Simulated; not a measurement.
# WSe2: response to strain, part 3 of 3

WSe2 is deformed so: equal xx and yy strain of -3 %. What stress and forces result, by LAPW, PAW and all-electron datasets made for the crystal?

DFT PBE; a database cell (COD). «Crystal datasets» are all-electron PAW datasets made for this crystal.

### Step 5. All-electron PAW on datasets made for the crystal

Input file input.yaml:

```yaml
crystal:
  lattice:
    - [3.191298497, 0.0, 0.0]
    - [-1.5956492484, 2.7637455694, 0.0]
    - [0.0, 0.0, 12.97]
  atoms:
    - { symbol: W, position: [0.3333333333, 0.6666666667, 0.25] }
    - { symbol: W, position: [0.6666666667, 0.3333333333, 0.75] }
    - { symbol: Se, position: [0.3333333333, 0.6666666667, 0.621] }
    - { symbol: Se, position: [0.6666666667, 0.3333333333, 0.121] }
    - { symbol: Se, position: [0.3333333333, 0.6666666667, 0.879] }
    - { symbol: Se, position: [0.6666666667, 0.3333333333, 0.379] }
kpoints:
  mp_grid: { grid: [11, 11, 3] }
scf:
  occupations: { method: fermi_dirac, width: 0.08 }
hamiltonian:
  xc: pbe
  pseudopotentials: { kind: all_electron, datasets: crystal }
output:
  forces: true
  stress: true
  eigenvalues: true
  efg: { contact_densities: true }
```

Command:

```console
> dft run input.yaml --threads 2 --pin off --max-ram 6144MiB --backend cpu --events-out ev --progress --plain --runs-dir out
```

What it wrote:

```text
hamiltonian.pseudopotentials.datasets: crystal makes datasets for this crystal and solves the spheres of its atoms anew in each pass: cutoff 300.0 eV, the density's 1200.0 eV; for an error of 0.50 meV an atom under PBE, 3.0 meV for the cell; an energy difference from a run of another recipe may be off by several times the error for the cell, under r2SCAN by more, where some 0.1 meV an atom stays at smaller errors; Se in spheres of 1.111 Å, 6 of its electrons in bands, 10 on its site; W in spheres of 1.376 Å, 6 of its electrons in bands, 22 on its site; only band paths and densities of states list, in semicore columns, the levels of the semicore shells that are solved separately: 3d of Se, 4f of W, 5s of W, 5p of W
band count auto-derived: 29 (N_el = 36.0; filled up to band 18; 24 by the electrons, moments and atoms)
W: output.efg is read without spin–orbit coupling, which moves field gradients at and beside such atoms by some per cent and up to a factor of two; PAW files take it under magnetization.noncollinear and magnetization.spin_orbit
Engine: dft
Pseudopotentials: kind: all_electron
Pseudopotential: W, paw, valence charge 28, recommended cutoff 300 eV (normal), Koelling and Harmon's equation, gaussian nucleus
Pseudopotential: Se, paw, valence charge 16, recommended cutoff 300 eV (normal), Koelling and Harmon's equation, gaussian nucleus
Functional definition: PBE
  parameter kappa = 0.804
  parameter beta = 0.06672455060314922
  exchange = pbe_x(kappa = kappa, mu = beta*pi^2/3)
  correlation = pbe_c(beta = beta)
Crystal: 6 atoms, lattice volume = 114.395 Å³
Basis set: ecut = 300 eV, 1375 PW (Γ), exchange–correlation on 40×40×150 points (8 copies of the dense FFT grid, shifted against one another)
Bands: 29, of which v1, the nominal top of the filled ones, is band 18 counted from 1 (17 counted from 0)
Symmetry: 24 space group operations
Space group: P63/mmc (ITA 194), of the structure as read, at distance tolerance 4.9e-5 Å
k-points: 32 of 363
Non-local potential: W, projectors of the file, l = 0: 1, l = 1: 1, l = 2: 2
Non-local potential: Se, projectors of the file, l = 0: 1, l = 1: 1
PAW form: soft (Blöchl's): semilocal exchange-correlation on the pseudo side does not see the compensation charge
PAW one-centre angular grid: W, 590 points (default); XC on its mesh's 1823 points in the sphere
PAW one-centre angular grid: Se, 110 points (default); XC on its mesh's 1833 points in the sphere
Initial density: superposition of atomic densities (neutral atoms: chi_scale 0, normalization atom)
Initial wavefunctions: pseudopotential atomic-orbital guess
Functional: x = pbe(κ = 0.804, μ = 0.2195149727645171), c = pbe(β = 0.06672455060314922)
iter 1 solved again at ethr=1.89e-2 eV; its pass at ethr=1.00e-1 eV (dr2=6.82e0 eV) is discarded
SCF iter   1: F=—  HF=-1142911.820403 eV  |F-HF|=—  |Δ(HF+E_count)|=         —  Δρ=7.01e-2  dr2=7.56e0  ethr=1.89e-2  ⟨swp⟩=2.8  Hψ=5327  notcnv=0
preconditioner: auto → none  [insulator: Δε(μ)=0.910 eV  Ē_g=10.211 eV  σ=0.080 eV  W_gap=0.99  n_scr=8 (ndim 8)  ℏωp=20.8 eV  f_vac=0.000  D(μ)=0.00/eV (n_scr^D=0)  ε∞_Penn≈5.2]
SCF iter   2: F=—  HF=-1142911.370496 eV  |F-HF|=—  |Δ(HF+E_count)|=   4.50e-1  Δρ=4.54e-2  dr2=9.24e0  ethr=1.89e-2  ⟨swp⟩=3.2  Hψ=2620  notcnv=0  defer=1
SCF iter   3: F=—  HF=-1142910.786375 eV  |F-HF|=—  |Δ(HF+E_count)|=   5.84e-1  Δρ=3.77e-2  dr2=5.42e0  ethr=1.89e-2  ⟨swp⟩=3.8  Hψ=2456  notcnv=0  defer=1
SCF iter   4: F=—  HF=-1142910.085518 eV  |F-HF|=—  |Δ(HF+E_count)|=   7.01e-1  Δρ=1.74e-2  dr2=8.31e-1  ethr=1.51e-2  ⟨swp⟩=2.0  Hψ=1857  notcnv=0  defer=1
iter 5 solved again at ethr=5.27e-5 eV; its pass at ethr=2.31e-3 eV (dr2=1.90e-2 eV) is discarded
SCF iter   5: F=—  HF=-1142909.970386 eV  |F-HF|=—  |Δ(HF+E_count)|=   1.15e-1  Δρ=2.94e-3  dr2=1.75e-2  ethr=5.27e-5  ⟨swp⟩=3.2  Hψ=4206  notcnv=0  defer=5
SCF iter   6: F=—  HF=-1142909.967122 eV  |F-HF|=—  |Δ(HF+E_count)|=   3.26e-3  Δρ=6.80e-4  dr2=4.90e-4  ethr=4.85e-5  ⟨swp⟩=2.2  Hψ=1519  notcnv=0  defer=4
SCF iter   7: F=—  HF=-1142909.966894 eV  |F-HF|=—  |Δ(HF+E_count)|=   2.28e-4  Δρ=3.20e-4  dr2=1.95e-4  ethr=1.36e-6  ⟨swp⟩=3.2  Hψ=2187  notcnv=0  defer=6
SCF iter   8: F=—  HF=-1142909.966863 eV  |F-HF|=—  |Δ(HF+E_count)|=   3.15e-5  Δρ=4.73e-5  dr2=6.11e-6  ethr=5.40e-7  ⟨swp⟩=2.1  Hψ=1526  notcnv=0  defer=2
SCF iter   9: F=—  HF=-1142909.966863 eV  |F-HF|=—  |Δ(HF+E_count)|=   2.33e-7  Δρ=8.10e-6  dr2=5.77e-8  ethr=1.70e-8  ⟨swp⟩=3.1  Hψ=1880  notcnv=0  defer=2
SCF iter  10: F=-1142909.966863 eV  HF=-1142909.966863 eV  |F-HF|=2.14e-8  |Δ(HF+E_count)|=   2.79e-8  Δρ=3.14e-6  dr2=1.27e-8  ethr=1.60e-10  ⟨swp⟩=3.3  Hψ=2052  notcnv=0  defer=2
SCF 1 converged in 10 iterations: F = -1142909.966859 eV  dr2 = 1.27e-8
  Residual-converged pass: ⟨swp⟩=3.3  Hψ=1792  notcnv=0  max |occ|·‖R‖ = 6.6e-6 eV (tolerance 6.7e-6 eV)  dr2=1.27e-8  dr2_onsite=3.47e-8  max |Δocc| = 8.5e-9
SCF converged after 10 iterations
Free energy (F): -1142909.966859 eV
Harris-Foulkes:  -1142909.966859 eV  (|F-HF|=2.14e-8)
Internal energy: -1142909.966776 eV  (E = F + TS)
E sigma→0 (E₀):  -1142909.966817 eV
Entropy (-TS):   -0.000083 eV (-0.014 meV/atom)
Past the cutoff: the bands carry plane waves up to 1.75 times it, of which those up to 1.5 times it add -0.000090 eV an atom, each by itself; the spheres take 0.000055 eV an atom off the energy for waves past 1.75 times it
By the cutoff:   a pressure is off by up to 0.005 GPa (1.2 times the spheres' own share and the shells' term, over an atom's volume, and 0.004 GPa: a bound that held against runs at twice the plane waves)
Past the cutoffs: a stress includes 0.0042 GPa for waves and charges beyond them, in addition to the slope of what the spheres take
In the spheres:  the bands' charges fall short by 2.5e-7 e at most (sound up to 1e-3), those of shells solved beside the bands by 1.4e-6 e (sound up to 5e-4)
Fermi energy:    16.709232 eV
--- Per-component energies (eV) ---
  The terms above E_closure are by the made datasets' own strengths, without shells solved beside the bands.
--- Forces (eV/Å), atoms counted from 1 ---
  atom   1  W     -0.00000000    -0.00000000    -0.00000000
  atom   2  W      0.00000000     0.00000000     0.00000000
  atom   3  Se     0.00000000    -0.00000000    -0.89469362
  atom   4  Se    -0.00000000     0.00000000    -0.89469362
  atom   5  Se     0.00000000    -0.00000000     0.89469362
  atom   6  Se     0.00000000     0.00000000     0.89469362
  max |Σ_I F_I| component: 4.63e-18 eV/Å
--- Stress (GPa, compression-positive) ---
       14.232720      -0.000000      -0.000000
       -0.000000      14.232720      -0.000000
       -0.000000      -0.000000      11.746864
  P = ⅓ Tr σ = 13.4041 GPa (134.041 kbar)
  It holds what live shells' own plane waves past their cutoff add
--- PAW observables at the nuclei: V_zz in 10²¹ V/m², potentials from the cell's mean, atoms counted from 1 ---
  atom   1  W  V_zz =   -14.731776   η = 0.0000   by run symmetry: allowed
            electrostatic potential = -14808.516830 V   contact ρ = 8817640.964989 e/Å³
  atom   2  W  V_zz =   -14.731776   η = 0.0000   by run symmetry: allowed
            electrostatic potential = -14808.516830 V   contact ρ = 8817640.964989 e/Å³
  atom   3  Se V_zz =    -7.512637   η = 0.0000   by run symmetry: allowed
            electrostatic potential = -4716.901089 V   contact ρ = 262956.337865 e/Å³
  atom   4  Se V_zz =    -7.512637   η = 0.0000   by run symmetry: allowed
            electrostatic potential = -4716.901089 V   contact ρ = 262956.337865 e/Å³
  atom   5  Se V_zz =    -7.512637   η = 0.0000   by run symmetry: allowed
            electrostatic potential = -4716.901089 V   contact ρ = 262956.337865 e/Å³
  atom   6  Se V_zz =    -7.512637   η = 0.0000   by run symmetry: allowed
            electrostatic potential = -4716.901089 V   contact ρ = 262956.337865 e/Å³
--- Band table (eV; the first three rows and the last of 32) ---
  k-point 0: bands = ["0.6590", "0.9117", "1.9128", "2.3455", "8.8424", "9.9502", "12.4215", "13.7249", "13.7249", "13.7388", "13.7388", "14.9153", "14.9610", "14.9610", "15.0095", "15.0095", "15.0472", "16.2285", "19.3199", "19.3199", "19.3709", "19.3709", "19.4191", "19.4191", "19.6241", "19.6241"]
  k-point 1: bands = ["0.7103", "0.8334", "2.0340", "2.2470", "9.0621", "9.5923", "12.9467", "13.7283", "13.7283", "13.7352", "13.7352", "13.9727", "14.9731", "14.9731", "14.9974", "14.9974", "15.7184", "16.1117", "19.3217", "19.3217", "19.3376", "19.3376", "19.4905", "19.4905", "19.5833", "19.5833"]
  k-point 2: bands = ["0.8011", "1.0536", "1.9918", "2.4118", "9.0205", "10.1293", "12.3118", "13.3201", "13.3473", "13.8610", "13.8828", "14.1871", "14.7206", "14.7769", "14.8851", "14.9676", "15.4431", "16.0547", "18.9356", "19.0641", "19.1063", "19.1089", "19.2142", "19.4554", "19.5225", "19.6319"]
  k-point 31: bands = ["3.4500", "3.4588", "3.4952", "3.5019", "10.1894", "10.2049", "10.2767", "10.3191", "11.5604", "11.5638", "11.9808", "12.0556", "12.6235", "12.7111", "13.4774", "13.6130", "15.8460", "15.9869", "18.1419", "18.1652", "18.5222", "19.1036", "19.6540", "19.7668", "21.0228", "21.2996"]
```

Run time: 24 s. Hardware: 2 threads of Arm Neoverse V2, shared host; peak memory 1 GiB.

In short: pressure 13.40 GPa; gap on the k mesh 1.00 eV (an odd mesh misses the zone boundary); largest force 0.895 eV/Å; Vzz W1 -14.73 (η = 0.00), Se3 -7.51 (η = 0.00) (10²¹ V/m²).

### Step 6. Side by side

Stress (GPa, compression positive):

| method | xx | yy | zz | yz | xz | xy |
| --- | --- | --- | --- | --- | --- | --- |
| LAPW | 14.23 | 14.23 | 11.75 | 0.00 | 0.00 | 0.00 |
| PAW | 14.20 | 14.20 | 11.72 | 0.00 | 0.00 | 0.00 |
| crystal datasets | 14.23 | 14.23 | 11.75 | 0.00 | 0.00 | 0.00 |

Forces (eV/Å):

| atom | LAPW x | LAPW y | LAPW z | PAW x | PAW y | PAW z | crystal datasets x | crystal datasets y | crystal datasets z |
| --- | --- | --- | --- | --- | --- | --- | --- | --- | --- |
| W1 | 0.000 | 0.000 | 0.000 | 0.000 | 0.000 | 0.000 | 0.000 | 0.000 | 0.000 |
| W2 | 0.000 | 0.000 | 0.000 | 0.000 | 0.000 | 0.000 | 0.000 | 0.000 | 0.000 |
| Se3 | 0.000 | 0.000 | -0.894 | 0.000 | 0.000 | -0.892 | 0.000 | 0.000 | -0.895 |
| Se4 | 0.000 | 0.000 | -0.894 | 0.000 | 0.000 | -0.892 | 0.000 | 0.000 | -0.895 |
| Se5 | 0.000 | 0.000 | 0.894 | 0.000 | 0.000 | 0.892 | 0.000 | 0.000 | 0.895 |
| Se6 | 0.000 | 0.000 | 0.894 | 0.000 | 0.000 | 0.892 | 0.000 | 0.000 | 0.895 |

| method | pressure (GPa) | gap on the k mesh (eV) | largest force (eV/Å) | Vzz W1 (10²¹ V/m²) | Vzz Se3 (10²¹ V/m²) | SCF cycles, all passes |
| --- | --- | --- | --- | --- | --- | --- |
| LAPW | 13.41 | 1.00 | 0.894 | – | – | 10 |
| PAW | 13.37 | 1.00 | 0.892 | -15.23 | -7.42 | 7 |
| crystal datasets | 13.40 | 1.00 | 0.895 | -14.73 | -7.51 | 10 |

### Step 7. Outcome

This closing draws on all 3 parts.

```
                                 quantity                                              value
                                 pressure  LAPW 13.41, PAW 13.37, crystal datasets 13.40 GPa
largest shear or deviatoric stress (LAPW)                                           1.66 GPa
```

In words: The largest part of the stress beyond the pressure is 1.66 GPa in size, in the zz component; the atoms are carried along and not relaxed. No run of the undeformed cell stands beside it, so the pressure holds what the given cell had before the change. PAW: stress within 0.03 GPa of LAPW, forces within 3 meV/Å. Crystal datasets: stress within 0.01 GPa of LAPW, forces within 1 meV/Å. Spin-orbit coupling is left out, though the cell holds W; in elements this heavy it can shift bands and gaps by tenths of an eV.
